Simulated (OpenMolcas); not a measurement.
**Cr²⁺ among point charges: CASSCF and CASPT2 levels and susceptibility**

Aim: the splitting of the states of Cr²⁺ in the field of 6 point charges, its lowest levels with spin-orbit coupling and its magnetic susceptibility.

The numbers are computed with OpenMolcas 26.06 (state-averaged CASSCF and CASPT2, spin-orbit coupling by RASSI with atomic mean-field integrals), except any that are marked as measured or tabulated.

### 1 What is computed

```
Species                           : Cr²⁺ (chromium, Z = 24, 22 electrons)
Basis                             : ANO-RCC-VDZP [5s4p2d1f], 34 functions
Scalar Hamiltonian                : DKH2, point nucleus
Inactive shells                   : 1s 2s 2p 3s 3p
Active space                      : 4 electrons in 5 orbitals (3d)
Some configurations of this space : 3d4
Orbitals                          : optimised for each spin and parity, averaged over all roots
```

Outer shells as boxes (Hund's rule):

3d4
```
3d [↑ ][↑ ][↑ ][↑ ][  ]
```

The ion sits among 6 point charges of -2 e arranged as an octahedron (Oh), 1.68 Å from the ion.

Each step is its own input file, run in one work folder so that later steps find the files of earlier ones. Labels, J, g values, rates, χT and fits are worked out afterwards by a script from the matrices that RASSI stores. The input lists half of the charges; inversion (Group=XYZ) makes the rest.

### 2 Basis and integrals

The input, a.inp:

```
&GATEWAY
Coord
1

Cr 0.0 0.0 0.0
Basis=ANO-RCC-VDZP
Group=XYZ
NoMove
AngMom=0.0 0.0 0.0
AMFI
XField
3 Angstrom 0
1.680000 0.000000 0.000000 -2.000000
0.000000 1.680000 0.000000 -2.000000
0.000000 0.000000 1.680000 -2.000000
&SEWARD
```

The program printed:

```text
Basis set label: CR.ANO-RCC...5S4P2D1F.

      Electronic valence basis set:
      ------------------
      Associated Effective Charge  24.000000 au
      Associated Actual Charge     24.000000 au
      Nuclear Model: Point charge

      Shell  nPrim  nBasis  Cartesian Spherical Contaminant
         s      21       5        X
         p      15       4        X
         d      10       2                 X
         f       6       1                 X
                  Relativistic Douglas-Kroll-Hess integrals:
                    - DKH order of Hamiltonian: 2
                    - DKH order of Properties : 0
                  Atomic mean-field integrals
```

### 3 CASSCF: quintets of even parity, 5 roots

The input, a.inp:

```
&RASSCF
FileOrb=start.orb
Symmetry=1
Spin=5
nActEl=4 0 0
Inactive=3 6
Ras2=5 0
CIRoot=5 5 1
SDav=5
CIMx=300
Iter=120 100
PrWF=0.3
OrbListing=Nothing
MaxOrb=0
>>> COPY $Project.JobIph JOB001
```

start.orb holds the contracted functions of the basis, ordered by shell, or the orbitals of the step before.

The program printed (excerpt; [...] marks lines left out):

```text
[...]
      Number of active orbitals                  5
[...]
      Spin quantum number                      2.0
[...]
      Active orbitals                            5   0
[...]
      Number of CSFs                             5
      Number of root(s) required                 5
[...]
      Convergence after 10 iterations
[...]
      Natural orbitals and occupation numbers for root  1
      sym 1:   1.000000   1.000000   1.000000   1.000000   0.000000
      Natural orbitals and occupation numbers for root  2
      sym 1:   1.000000   1.000000   0.000000   1.000000   1.000000
      Natural orbitals and occupation numbers for root  3
      sym 1:   0.000000   1.000000   1.000000   1.000000   1.000000
::    RASSCF root number  1 Total energy:  -1056.52543106
::    RASSCF root number  2 Total energy:  -1056.52543106
::    RASSCF root number  3 Total energy:  -1056.45476663
::    RASSCF root number  4 Total energy:  -1056.45476663
::    RASSCF root number  5 Total energy:  -1056.45476663
```

### 4 Reference wave functions, triplets of even parity, 45 roots

The input, a.inp:

```
&RASSCF
FileOrb=start.orb
Symmetry=1
Spin=3
nActEl=4 0 0
Inactive=3 6
Ras2=5 0
CIRoot=45 45 1
SDav=45
CIMx=300
Iter=120 100
PrWF=0.3
OrbListing=Nothing
MaxOrb=0
>>> COPY $Project.JobIph JOB002
```

The program printed (excerpt; [...] marks lines left out):

```text
[...]
      Number of active orbitals                  5
[...]
      Spin quantum number                      1.0
[...]
      Active orbitals                            5   0
[...]
      Number of CSFs                            45
      Number of root(s) required                45
[...]
      Convergence after  8 iterations
[...]
      Natural orbitals and occupation numbers for root  1
      sym 1:   1.000086   1.938812   0.017304   0.043903   0.999895
      Natural orbitals and occupation numbers for root  2
      sym 1:   1.941747   1.002694   0.042000   0.016509   0.997050
      Natural orbitals and occupation numbers for root  3
      sym 1:   0.042042   1.002691   0.016519   0.997057   1.941692
::    RASSCF root number  1 Total energy:  -1056.49668327
::    RASSCF root number  2 Total energy:  -1056.49668327
::    RASSCF root number  3 Total energy:  -1056.49668327
[...]
::    RASSCF root number 27 Total energy:  -1056.34826346
::    RASSCF root number 28 Total energy:  -1056.34504825
::    RASSCF root number 29 Total energy:  -1056.34504825
::    RASSCF root number 30 Total energy:  -1056.32742180
```

### 5 CASSCF: singlets of even parity, 50 roots

The input, a.inp:

```
&RASSCF
FileOrb=start.orb
Symmetry=1
Spin=1
nActEl=4 0 0
Inactive=3 6
Ras2=5 0
CIRoot=50 50 1
SDav=50
CIMx=300
Iter=120 100
PrWF=0.3
OrbListing=Nothing
MaxOrb=0
>>> COPY $Project.JobIph JOB003
```

The program printed (excerpt; [...] marks lines left out):

```text
[...]
      Number of active orbitals                  5
[...]
      Spin quantum number                      0.0
[...]
      Active orbitals                            5   0
[...]
      Number of CSFs                            50
      Number of root(s) required                50
[...]
      Convergence after  8 iterations
[...]
      Natural orbitals and occupation numbers for root  1
      sym 1:   1.883982   0.998699   0.089264   0.998820   0.029236
      Natural orbitals and occupation numbers for root  2
      sym 1:   1.004020   1.888928   0.086135   0.993787   0.027130
      Natural orbitals and occupation numbers for root  3
      sym 1:   1.888922   1.005501   0.027128   0.992322   0.086127
::    RASSCF root number  1 Total energy:  -1056.45376710
::    RASSCF root number  2 Total energy:  -1056.45376710
::    RASSCF root number  3 Total energy:  -1056.45376710
[...]
::    RASSCF root number 27 Total energy:  -1056.31078910
::    RASSCF root number 28 Total energy:  -1056.30192850
::    RASSCF root number 29 Total energy:  -1056.27180928
::    RASSCF root number 30 Total energy:  -1056.27180928
```

### 6 RASSI: spin-orbit coupling between the states

The input, a.inp:

```
&RASSI
NrOfJobIphs=3 5 45 50
1 2 3 4 5
1 2 3 4 5 6 7 8 9 10 11 12 13 14 15 16 17 18 19 20 21 22 23 24 25 26 27
28 29 30 31 32 33 34 35 36 37 38 39 40 41 42 43 44 45
1 2 3 4 5 6 7 8 9 10 11 12 13 14 15 16 17 18 19 20 21 22 23 24 25 26 27
28 29 30 31 32 33 34 35 36 37 38 39 40 41 42 43 44 45 46 47 48 49 50
IphNames
JOB001
JOB002
JOB003
EJob
SpinOrbit
DIPRint=1.0
SOCoupling=1000.0
Subsets=2
Property=9
'ANGMOM' 1 'ANGMOM' 2 'ANGMOM' 3 'MLTPL  1' 1 'MLTPL  1' 2 'MLTPL  1' 3
'AMFI' 1 'AMFI' 2 'AMFI' 3
SOProperty=3
'ANGMOM' 1 'ANGMOM' 2 'ANGMOM' 3
```

The program printed (excerpt; [...] marks lines left out):

```text
SPIN-FREE ENERGIES:
  (Shifted by EMIN (a.u.) =      -1056.5254310609)
 SF State       Relative EMIN(au)   Rel lowest level(eV)    D:o, cm**(-1)      L_eff
     1             0.0000000000        0.0000000000              0.0000         2.0
     2             0.0000000000        0.0000000000              0.0000         2.0
     6             0.0287477921        0.7822672746           6309.4111         3.9
     7             0.0287477921        0.7822672746           6309.4111         3.9
     8             0.0287477921        0.7822672746           6309.4111         3.9
     3             0.0706644263        1.9228769975          15509.0489         2.0
     4             0.0706644263        1.9228769975          15509.0489         2.0
     5             0.0706644263        1.9228769975          15509.0489         2.0
    51             0.0716639618        1.9500757453          15728.4216         4.7
    52             0.0716639642        1.9500758099          15728.4221         4.7
[...]
Eigenvalues of complex Hamiltonian:
   -----------------------------------
  (Shifted by EMIN (a.u.) =      -1056.5254310609)
 SO State       Relative EMIN(au)   Rel lowest level(eV)    D:o, cm**(-1)     J-value
     1            -0.0001308893        0.0000000000              0.0000         2.3
     2            -0.0001004947        0.0008270793              6.6708         2.6
     3            -0.0001004947        0.0008270793              6.6708         2.6
     4            -0.0001004947        0.0008270793              6.6708         1.5
     5            -0.0000703288        0.0016479352             13.2915         2.3
     6            -0.0000703288        0.0016479352             13.2915         2.3
     7            -0.0000437101        0.0023722651             19.1336         2.3
     8            -0.0000437101        0.0023722651             19.1336         2.4
     9            -0.0000437101        0.0023722651             19.1336         2.4
    10            -0.0000170361        0.0030981016             24.9879         2.4
    11             0.0279704546        0.7646765205           6167.5321         3.6
[...]
```

These steps: 24 s of run time, 1 thread, shared host.

States without spin-orbit coupling:

| state | degeneracy | E (cm-1) | free-ion L (%) |
| --- | --- | --- | --- |
| 5E | 2 | 0 | D (100) |
| 3T1 | 3 | 6309 | H (42) |
| 5T2 | 3 | 15509 | D (100) |
| 1T2 | 3 | 15728 | G (54) |
| 1E | 2 | 17059 | I (65) |
| 3T1 | 3 | 18722 | H (46) |
| 3E | 2 | 18962 | H (89) |
| 3T2 | 3 | 19604 | F (55) |
| 3A1 | 1 | 21968 | G (100) |
| 3A2 | 1 | 22209 | F (100) |
| 1A1 | 1 | 23120 | G (41) |
| 3E | 2 | 26491 | G (55) |
| 1T2 | 3 | 28009 | I (62) |
| 1A2 | 1 | 28172 | I (93) |
| 1T1 | 3 | 30043 | G (46) |
| 3T1 | 3 | 31066 | G (42) |
| 1E | 2 | 33583 | D (54) |
| 3T2 | 3 | 33756 | H (30) |
| 3T1 | 3 | 36925 | F (43) |
| 3T2 | 3 | 38884 | F (35) |
| 3E | 2 | 39589 | D (54) |
| 3T2 | 3 | 43458 | G (50) |
| 1T2 | 3 | 43889 | I (87) |
| 1A1 | 1 | 45022 | S (41) |

With spin-orbit coupling:

```json
{"E (cm-1)": "0.0", "Degeneracy": "1", "Label": "A1", "2S+1": "5"}
{"E (cm-1)": "6.7", "Degeneracy": "3", "Label": "T1", "2S+1": "5"}
{"E (cm-1)": "13.3", "Degeneracy": "2", "Label": "E", "2S+1": "5"}
{"E (cm-1)": "19.1", "Degeneracy": "3", "Label": "T2", "2S+1": "5"}
{"E (cm-1)": "25.0", "Degeneracy": "1", "Label": "A2", "2S+1": "5"}
{"E (cm-1)": "6168", "Degeneracy": "1", "Label": "A1", "2S+1": "3"}
{"E (cm-1)": "6258", "Degeneracy": "3", "Label": "T1", "2S+1": "3"}
{"E (cm-1)": "6415", "Degeneracy": "3", "Label": "T2", "2S+1": "3"}
{"E (cm-1)": "6422", "Degeneracy": "2", "Label": "E", "2S+1": "3"}
{"E (cm-1)": "15407", "Degeneracy": "1", "Label": "A1", "2S+1": "5"}
{"E (cm-1)": "15413", "Degeneracy": "3", "Label": "T1", "2S+1": "5"}
{"E (cm-1)": "15417", "Degeneracy": "3", "Label": "T2", "2S+1": "5"}
{"E (cm-1)": "15563", "Degeneracy": "2", "Label": "E", "2S+1": "5"}
{"E (cm-1)": "15566", "Degeneracy": "3", "Label": "T1", "2S+1": "5"}
{"E (cm-1)": "15658", "Degeneracy": "3", "Label": "T2", "2S+1": "5"}
{"E (cm-1)": "15726", "Degeneracy": "3", "Label": "T2", "2S+1": "1"}
{"E (cm-1)": "17041", "Degeneracy": "2", "Label": "E", "2S+1": "1"}
{"E (cm-1)": "18548", "Degeneracy": "1", "Label": "A1", "2S+1": "3"}
{"E (cm-1)": "18656", "Degeneracy": "3", "Label": "T1", "2S+1": "3"}
{"E (cm-1)": "18872", "Degeneracy": "2", "Label": "E", "2S+1": "3"}
{"E (cm-1)": "18883", "Degeneracy": "3", "Label": "T2", "2S+1": "3"}
{"E (cm-1)": "18981", "Degeneracy": "3", "Label": "T1", "2S+1": "3"}
{"E (cm-1)": "18994", "Degeneracy": "3", "Label": "T2", "2S+1": "3"}
{"E (cm-1)": "19589", "Degeneracy": "3", "Label": "T1", "2S+1": "3"}
```

The table of states holds 24 of 43 computed; the rest, higher up, is left out.

Powder χT (cm³ K/mol): 1.19 at 2 K, 2.23 at 5 K, 2.69 at 10 K, 2.88 at 20 K, 2.94 at 50 K, 2.96 at 100 K, 2.97 at 150 K, 2.97 at 200 K, 2.97 at 250 K, 2.98 at 300 K.

A ligand-field fit to the states below 45000 cm-1 gives 10Dq = 16222 cm-1, B = 952 cm-1 and C = 3571 cm-1 (C/B = 3.75), with a deviation of 804 cm-1.

Orbitals of the lowest block (energies include the constant potential of the surroundings):

| shell | space | energy (hartree) | mean occupation | ⟨r²⟩ (bohr²) |
| --- | --- | --- | --- | --- |
| 1s | inactive | -219.1617 | 2.000 | 0.00539 |
| 2s | inactive | -23.7212 | 2.000 | 0.100 |
| 2p | inactive | -19.3584 | 6.000 | 0.0824 |
| 3s | inactive | -0.4715 | 2.000 | 0.926 |
| 3p | inactive | 0.8212 | 6.000 | 1.08 |
| 3d | RAS2 |  | 4.000 | 2.17 |

### 7 CASPT2: IPEA 0.25, imaginary shift 0.1 (closed shells correlated: 3s 3p)

The input, a.inp:

```
>>> COPY JOB001 $Project.JobIph
&CASPT2
Multistate=5 1 2 3 4 5
NoMult
Frozen=2 3
IPEA=0.25
Imaginary=0.1
MaxIter=60
WThr=0.0 0.3 0.05
PrWF=0.5
NoMix
>>> COPY JOB002 $Project.JobIph
&CASPT2
Multistate=45 1 2 3 4 5 6 7 8 9 10 11 12 13 14 15 16 17 18 19 20 21 22
23 24 25 26 27 28 29 30 31 32 33 34 35 36 37 38 39 40 41 42 43 44 45
NoMult
Frozen=2 3
IPEA=0.25
Imaginary=0.1
MaxIter=60
WThr=0.0 0.3 0.05
PrWF=0.5
NoMix
>>> COPY JOB003 $Project.JobIph
&CASPT2
Multistate=50 1 2 3 4 5 6 7 8 9 10 11 12 13 14 15 16 17 18 19 20 21 22
23 24 25 26 27 28 29 30 31 32 33 34 35 36 37 38 39 40 41 42 43 44 45 46
47 48 49 50
NoMult
Frozen=2 3
IPEA=0.25
Imaginary=0.1
MaxIter=60
WThr=0.0 0.3 0.05
PrWF=0.5
NoMix
```

The program printed (excerpt; [...] marks lines left out):

```text
[...]
      Active orbitals                            5   0
[...]
      E2 (Variational):          -0.3155263721
      Total energy:           -1056.8409574330
[...]
::    CASPT2 Root  1     Total energy:  -1056.84095743
::    CASPT2 Root  2     Total energy:  -1056.84091102
[...]
::    CASPT2 Root 27     Total energy:  -1056.65009033
::    CASPT2 Root 28     Total energy:  -1056.64328346
::    CASPT2 Root 29     Total energy:  -1056.60184469
::    CASPT2 Root 30     Total energy:  -1056.60184431
```

This run took 8 s in all on 1 thread, shared host.

SS-CASPT2: lowest energy less the reference's lowest, -0.3155 hartree; reference weights 0.922 to 0.945.

States without spin-orbit coupling:

| state | degeneracy | E (cm-1) | free-ion L (%) |
| --- | --- | --- | --- |
| 5E | 2 | 0 | D (100) |
| 3T1 | 3 | 2586 | H (42) |
| 1T2 | 3 | 10576 | G (54) |
| 1E | 2 | 12310 | I (65) |
| 3T1 | 3 | 15547 | H (46) |
| 3T2 | 3 | 16200 | F (55) |
| 1A1 | 1 | 16595 | G (41) |
| 3E | 2 | 16965 | H (89) |
| 5T2 | 3 | 17987 | D (100) |
| 3A1 | 1 | 18525 | G (100) |
| 3A2 | 1 | 18880 | F (100) |
| 3E | 2 | 22704 | G (55) |
| 1T2 | 3 | 24534 | I (62) |
| 1A2 | 1 | 25164 | I (93) |
| 1T1 | 3 | 25722 | G (46) |
| 1E | 2 | 28584 | D (54) |
| 3T1 | 3 | 28857 | G (42) |
| 3T2 | 3 | 31279 | H (30) |
| 3T2 | 3 | 35727 | F (35) |
| 3T1 | 3 | 37497 | F (43) |
| 3E | 2 | 37656 | D (54) |
| 1A1 | 1 | 40265 | S (41) |
| 1T1 | 3 | 41131 | F (46) |
| 1T2 | 3 | 41883 | F (65) |

With spin-orbit coupling:

```json
{"E (cm-1)": "0", "Degeneracy": "1", "Label": "A1", "2S+1": "5"}
{"E (cm-1)": "15", "Degeneracy": "3", "Label": "T1", "2S+1": "5"}
{"E (cm-1)": "29", "Degeneracy": "2", "Label": "E", "2S+1": "5"}
{"E (cm-1)": "40", "Degeneracy": "3", "Label": "T2", "2S+1": "5"}
{"E (cm-1)": "52", "Degeneracy": "1", "Label": "A2", "2S+1": "5"}
{"E (cm-1)": "2500", "Degeneracy": "1", "Label": "A1", "2S+1": "3"}
{"E (cm-1)": "2580", "Degeneracy": "3", "Label": "T1", "2S+1": "3"}
{"E (cm-1)": "2720", "Degeneracy": "3", "Label": "T2", "2S+1": "3"}
{"E (cm-1)": "2740", "Degeneracy": "2", "Label": "E", "2S+1": "3"}
{"E (cm-1)": "10610", "Degeneracy": "3", "Label": "T2", "2S+1": "1"}
{"E (cm-1)": "12330", "Degeneracy": "2", "Label": "E", "2S+1": "1"}
{"E (cm-1)": "15320", "Degeneracy": "1", "Label": "A1", "2S+1": "3"}
{"E (cm-1)": "15460", "Degeneracy": "3", "Label": "T1", "2S+1": "3"}
{"E (cm-1)": "15700", "Degeneracy": "3", "Label": "T2", "2S+1": "3"}
{"E (cm-1)": "15700", "Degeneracy": "2", "Label": "E", "2S+1": "3"}
{"E (cm-1)": "16150", "Degeneracy": "3", "Label": "T1", "2S+1": "3"}
{"E (cm-1)": "16170", "Degeneracy": "2", "Label": "E", "2S+1": "3"}
{"E (cm-1)": "16300", "Degeneracy": "3", "Label": "T2", "2S+1": "3"}
{"E (cm-1)": "16380", "Degeneracy": "1", "Label": "A2", "2S+1": "3"}
{"E (cm-1)": "16680", "Degeneracy": "1", "Label": "A1", "2S+1": "1"}
{"E (cm-1)": "17010", "Degeneracy": "3", "Label": "T1", "2S+1": "3"}
{"E (cm-1)": "17020", "Degeneracy": "3", "Label": "T2", "2S+1": "3"}
{"E (cm-1)": "17950", "Degeneracy": "3", "Label": "T2", "2S+1": "5"}
{"E (cm-1)": "17950", "Degeneracy": "3", "Label": "T1", "2S+1": "5"}
```

Powder χT (cm³ K/mol): 0.56 at 2 K, 1.35 at 5 K, 2.15 at 10 K, 2.66 at 20 K, 2.90 at 50 K, 2.94 at 100 K, 2.95 at 150 K, 2.96 at 200 K, 2.96 at 250 K, 2.97 at 300 K.

A ligand-field fit to the states below 45000 cm-1 gives 10Dq = 17491 cm-1, B = 930 cm-1 and C = 2904 cm-1 (C/B = 3.12), with a deviation of 1012 cm-1.

### 8 The methods side by side

A. CASSCF
B. SS-CASPT2, IPEA 0.25, imaginary shift 0.1 (closed shells correlated: 3s 3p)

| method | ground state | first state of that spin (cm-1) | first gap with spin-orbit (cm-1) | χT at 300 K |
| --- | --- | --- | --- | --- |
| A | 5E | 5T2 15510 | 6.7 | 2.98 |
| B | 5E | 5T2 17990 | 14.6 | 2.97 |

### 9 What came out

```
                                            quantity                                                                        value
                                              method  SS-CASPT2, IPEA 0.25, imaginary shift 0.1 (closed shells correlated: 3s 3p)
                              spin-free ground state                                               5E, 2-fold in its orbital part
first state of the same spin within the active space                                                            5T2 at 18000 cm⁻¹
                                        lowest level                                                                    1-fold A1
                                          next level                                                                    14.6 cm⁻¹
                                         χT at 300 K                                                               2.97 cm³ K/mol
                           effective moment at 300 K                                                                      4.87 μB
```

Cost by method:

| method | time of its own steps | time with the reference |
| --- | --- | --- |
| A. CASSCF | 24 s | 24 s |
| B. SS-CASPT2, IPEA 0.25, imaginary shift 0.1, +3s 3p | 8 s | 32 s |

Times are of one thread on a shared host.

**Reading.** The spin-free ground state (5E) comes to 100 % from free-ion D terms and keeps the highest spin of the shell. χT at 300 K is 2.97, against 3.01 cm³ K/mol for the spin alone; near agreement at one temperature doesn't show that the orbital moment is quenched. An active space of the d shell alone favours high spin; real ions in strong fields can be low spin. A ligand-field fit to the states below 45000 cm-1 gives 10Dq = 17491 cm-1, B = 930 cm-1 and C = 2904 cm-1 (C/B = 3.12), with a deviation of 1012 cm-1. CASPT2 does not keep the components of a term degenerate, and the means are used. An orbital doublet at a regular site is open to a Jahn-Teller distortion, which this geometry leaves out. The field of point charges can differ much from that of real complexes. With metal d orbitals alone active, the gaps between spin states are rough; where two lie within a few thousand cm-1, their order is open. This is an electrostatic model: the charges have no orbitals.
